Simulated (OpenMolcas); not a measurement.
**Ru⁴⁺ among point charges: CASSCF and CASPT2 levels and susceptibility**

Aim: the splitting of the states of Ru⁴⁺ in the field of 4 point charges, its lowest levels with spin-orbit coupling and its magnetic susceptibility.

Program: OpenMolcas 26.06. Level of theory: state-averaged CASSCF and CASPT2, spin-orbit coupling by RASSI with atomic mean-field integrals. These are calculated values, not measurements, unless marked.

### Step 1. The atom as given

```
Species                           : Ru⁴⁺ (ruthenium, Z = 44, 40 electrons)
Basis                             : ANO-RCC-VDZP [6s5p3d1f], 43 functions
Scalar Hamiltonian                : DKH2, point nucleus
Inactive shells                   : 1s 2s 2p 3s 3p 3d 4s 4p
Active space                      : 4 electrons in 5 orbitals (4d)
Some configurations of this space : 4d4
Orbitals                          : optimised for each spin and parity, averaged over all roots
```

Outer shells as boxes (Hund's rule):

4d4
```
4d [↑ ][↑ ][↑ ][↑ ][  ]
```

The ion sits among 4 point charges of -2 e arranged as a tetrahedron (Td), 2.33 Å from the ion.

The work runs as a chain of OpenMolcas steps in one folder; each step below is one input file. Labels, J, g values, rates, χT and fits are worked out afterwards by a script from the matrices that RASSI stores.

### Step 2. GATEWAY and SEWARD: basis and integrals

Input file a.inp:

```
&GATEWAY
Coord
1

Ru 0.0 0.0 0.0
Basis=ANO-RCC-VDZP
Group=NoSym
NoMove
AngMom=0.0 0.0 0.0
AMFI
XField
4 Angstrom 0
1.345226 1.345226 1.345226 -2.000000
1.345226 -1.345226 -1.345226 -2.000000
-1.345226 1.345226 -1.345226 -2.000000
-1.345226 -1.345226 1.345226 -2.000000
&SEWARD
```

Command:

```console
OMP_NUM_THREADS=1 MOLCAS_MEM=1689 MOLCAS_PROJECT=a pymolcas a.inp > a.log
```

The log of the run:

```text
Basis set label: RU.ANO-RCC...6S5P3D1F.

      Electronic valence basis set:
      ------------------
      Associated Effective Charge  44.000000 au
      Associated Actual Charge     44.000000 au
      Nuclear Model: Point charge

      Shell  nPrim  nBasis  Cartesian Spherical Contaminant
         s      21       6        X
         p      18       5        X
         d      13       3                 X
         f       6       1                 X
                  Relativistic Douglas-Kroll-Hess integrals:
                    - DKH order of Hamiltonian: 2
                    - DKH order of Properties : 0
                  Atomic mean-field integrals
```

### Step 3. CASSCF: quintets, 5 roots

Input file a.inp:

```
&RASSCF
FileOrb=start.orb
Symmetry=1
Spin=5
nActEl=4 0 0
Inactive=18
Ras2=5
CIRoot=5 5 1
SDav=5
CIMx=300
Iter=120 100
PrWF=0.3
OrbListing=Nothing
MaxOrb=0
>>> COPY $Project.JobIph JOB001
```

Command:

```console
OMP_NUM_THREADS=1 MOLCAS_MEM=1689 MOLCAS_PROJECT=a pymolcas a.inp > a.log
```

start.orb holds the contracted functions of the basis, ordered by shell, or the orbitals of the step before.

The log of the run (excerpt; [...] marks lines left out):

```text
[...]
      Number of active orbitals                  5
[...]
      Spin quantum number                      2.0
[...]
      Active orbitals                            5
[...]
      Number of CSFs                             5
      Number of root(s) required                 5
[...]
      Convergence after  7 iterations
[...]
      Natural orbitals and occupation numbers for root  1
      sym 1:   1.000000   1.000000   1.000000   0.000000   1.000000
      Natural orbitals and occupation numbers for root  2
      sym 1:   1.000000   0.000000   1.000000   1.000000   1.000000
      Natural orbitals and occupation numbers for root  3
      sym 1:   0.000000   1.000000   1.000000   1.000000   1.000000
::    RASSCF root number  1 Total energy:  -4531.19540721
::    RASSCF root number  2 Total energy:  -4531.19540721
::    RASSCF root number  3 Total energy:  -4531.19540721
::    RASSCF root number  4 Total energy:  -4531.18866202
::    RASSCF root number  5 Total energy:  -4531.18866202
```

### Step 4. Reference wave functions, triplets, 45 roots

Input file a.inp:

```
&RASSCF
FileOrb=start.orb
Symmetry=1
Spin=3
nActEl=4 0 0
Inactive=18
Ras2=5
CIRoot=45 45 1
SDav=45
CIMx=300
Iter=120 100
PrWF=0.3
OrbListing=Nothing
MaxOrb=0
>>> COPY $Project.JobIph JOB002
```

Command:

```console
OMP_NUM_THREADS=1 MOLCAS_MEM=1689 MOLCAS_PROJECT=a pymolcas a.inp > a.log
```

The log of the run (excerpt; [...] marks lines left out):

```text
[...]
      Number of active orbitals                  5
[...]
      Spin quantum number                      1.0
[...]
      Active orbitals                            5
[...]
      Number of CSFs                            45
      Number of root(s) required                45
[...]
      Convergence after  7 iterations
[...]
      Natural orbitals and occupation numbers for root  1
      sym 1:   0.347474   0.380899   1.012760   0.733027   1.525840
      Natural orbitals and occupation numbers for root  2
      sym 1:   0.399244   0.713437   1.497220   0.346859   1.043240
      Natural orbitals and occupation numbers for root  3
      sym 1:   0.347909   0.731188   1.523480   0.382089   1.015334
::    RASSCF root number  1 Total energy:  -4531.10977828
::    RASSCF root number  2 Total energy:  -4531.10977828
::    RASSCF root number  3 Total energy:  -4531.10977828
[...]
::    RASSCF root number 27 Total energy:  -4531.07875614
::    RASSCF root number 28 Total energy:  -4531.07875614
::    RASSCF root number 29 Total energy:  -4531.07875614
::    RASSCF root number 30 Total energy:  -4531.07852153
```

### Step 5. CASSCF: singlets, 50 roots

Input file a.inp:

```
&RASSCF
FileOrb=start.orb
Symmetry=1
Spin=1
nActEl=4 0 0
Inactive=18
Ras2=5
CIRoot=50 50 1
SDav=50
CIMx=300
Iter=120 100
PrWF=0.3
OrbListing=Nothing
MaxOrb=0
>>> COPY $Project.JobIph JOB003
```

The log of the run (excerpt; [...] marks lines left out):

```text
[...]
      Number of active orbitals                  5
[...]
      Spin quantum number                      0.0
[...]
      Active orbitals                            5
[...]
      Number of CSFs                            50
      Number of root(s) required                50
[...]
      Convergence after  7 iterations
[...]
      Natural orbitals and occupation numbers for root  1
      sym 1:   0.168531   0.168531   0.168531   1.747203   1.747203
      Natural orbitals and occupation numbers for root  2
      sym 1:   0.122772   0.246588   0.875768   1.644729   1.110143
      Natural orbitals and occupation numbers for root  3
      sym 1:   0.109683   0.392636   0.742172   1.234762   1.520747
::    RASSCF root number  1 Total energy:  -4531.07116587
::    RASSCF root number  2 Total energy:  -4531.06734376
::    RASSCF root number  3 Total energy:  -4531.06734376
[...]
::    RASSCF root number 27 Total energy:  -4531.01614398
::    RASSCF root number 28 Total energy:  -4531.01614398
::    RASSCF root number 29 Total energy:  -4530.99738215
::    RASSCF root number 30 Total energy:  -4530.99588212
```

### Step 6. State interaction with spin-orbit coupling

Input file a.inp:

```
&RASSI
NrOfJobIphs=3 5 45 50
1 2 3 4 5
1 2 3 4 5 6 7 8 9 10 11 12 13 14 15 16 17 18 19 20 21 22 23 24 25 26 27
28 29 30 31 32 33 34 35 36 37 38 39 40 41 42 43 44 45
1 2 3 4 5 6 7 8 9 10 11 12 13 14 15 16 17 18 19 20 21 22 23 24 25 26 27
28 29 30 31 32 33 34 35 36 37 38 39 40 41 42 43 44 45 46 47 48 49 50
IphNames
JOB001
JOB002
JOB003
EJob
SpinOrbit
DIPRint=1.0
SOCoupling=1000.0
Subsets=2
Property=9
'ANGMOM' 1 'ANGMOM' 2 'ANGMOM' 3 'MLTPL  1' 1 'MLTPL  1' 2 'MLTPL  1' 3
'AMFI' 1 'AMFI' 2 'AMFI' 3
SOProperty=3
'ANGMOM' 1 'ANGMOM' 2 'ANGMOM' 3
```

The log of the run (excerpt; [...] marks lines left out):

```text
SPIN-FREE ENERGIES:
  (Shifted by EMIN (a.u.) =      -4531.1954072100)
 SF State       Relative EMIN(au)   Rel lowest level(eV)    D:o, cm**(-1)      L_eff
     1             0.0000000000        0.0000000000              0.0000         2.0
     2             0.0000000000        0.0000000000              0.0000         2.0
     3             0.0000000000        0.0000000000              0.0000         2.0
     4             0.0067451927        0.1835460446           1480.3987         2.0
     5             0.0067451927        0.1835460446           1480.3987         2.0
     6             0.0856289251        2.3300817551          18793.3768         4.7
     7             0.0856289251        2.3300817551          18793.3768         4.7
     8             0.0856289251        2.3300817551          18793.3768         4.7
     9             0.0881083523        2.3975504067          19337.5481         4.9
    10             0.0881083523        2.3975504067          19337.5481         4.9
[...]
Eigenvalues of complex Hamiltonian:
   -----------------------------------
  (Shifted by EMIN (a.u.) =      -4531.1954072100)
 SO State       Relative EMIN(au)   Rel lowest level(eV)    D:o, cm**(-1)     J-value
     1            -0.0096120312        0.0000000000              0.0000         0.3
     2            -0.0075329777        0.0565739301            456.2995         0.9
     3            -0.0075329777        0.0565739301            456.2995         1.0
     4            -0.0075329777        0.0565739301            456.2995         0.9
     5            -0.0047239289        0.1330120412           1072.8145         1.8
     6            -0.0047239289        0.1330120412           1072.8145         1.3
     7            -0.0047239289        0.1330120412           1072.8145         1.8
     8            -0.0028646750        0.1836049175           1480.8735         2.1
     9            -0.0028646750        0.1836049175           1480.8735         1.4
    10            -0.0003019906        0.2533391131           2043.3177         2.8
    11            -0.0003019906        0.2533391131           2043.3177         2.1
[...]
```

Time for these steps: 22 s (1 thread of Arm Neoverse V2, shared host).

Spin-free states, with their symmetry labels:

```csv
state,degeneracy,E (cm-1),free-ion L (%)
5T2,3,0,D (100)
5E,2,1480,D (100)
3T1,3,18793,H (89)
3T2,3,19338,H (95)
3T1,3,20145,H (82)
3E,2,20478,H (99)
3T1,3,22086,P (69)
3T2,3,22736,F (72)
3T1,3,23206,F (59)
3A2,1,23477,F (100)
3T2,3,24095,G (76)
3E,2,24815,G (98)
3T1,3,25602,G (82)
3A1,1,25653,G (100)
1A1,1,27268,I (69)
1T1,3,28107,I (82)
1T2,3,28902,I (98)
1E,2,30050,I (68)
1A2,1,30162,I (100)
1T2,3,30324,I (94)
1A1,1,30700,G (64)
3T2,3,30987,D (99)
1T1,3,31167,G (82)
1E,2,31640,G (68)
```

With spin-orbit coupling:

```csv
E (cm-1),Degeneracy,Label,2S+1
0.0,1,A1,5
456.3,3,T1,5
1073,3,T2,5
1481,2,E,5
2043,3,T1,5
2530,3,T2,5
3403,1,A2,5
3826,3,T2,5
4012,2,E,5
4086,3,T1,5
4161,1,A1,5
18648,1,A1,3
19738,3,T1,3
19815,2,E,3
20583,3,T2,3
20683,3,T1,3
20829,3,T2,3
20951,1,A1,3
21472,3,T1,3
21497,2,E,3
21589,2,E,3
21668,1,A2,3
21687,3,T2,3
22453,3,T1,3
```

The table of states holds 24 of 43 computed; the rest, higher up, is left out.

Powder χT (cm³ K/mol): 0.01 at 2 K, 0.01 at 5 K, 0.03 at 10 K, 0.05 at 20 K, 0.13 at 50 K, 0.26 at 100 K, 0.39 at 150 K, 0.52 at 200 K, 0.63 at 250 K, 0.73 at 300 K.

A ligand-field fit to the states below 45000 cm-1 gives 10Dq = -1552 cm-1, B = 948 cm-1 and C = 3872 cm-1 (C/B = 4.08), with a deviation of 28 cm-1.

Orbitals of the lowest block (energies include the constant potential of the surroundings):

```csv
shell,space,energy (hartree),mean occupation,⟨r²⟩ (bohr²)
1s,inactive,-816.8951,2.000,0.00147
2s,inactive,-120.4990,2.000,0.0249
2p,inactive,-107.7510,6.000,0.0197
3s,inactive,-22.5711,2.000,0.183
3p,inactive,-18.2591,6.000,0.187
3d,inactive,-11.2996,10.000,0.175
4s,inactive,-3.4870,2.000,1.17
4p,inactive,-2.1511,6.000,1.38
4d,RAS2,,4.000,2.19
```

[end of part 1 of 2]
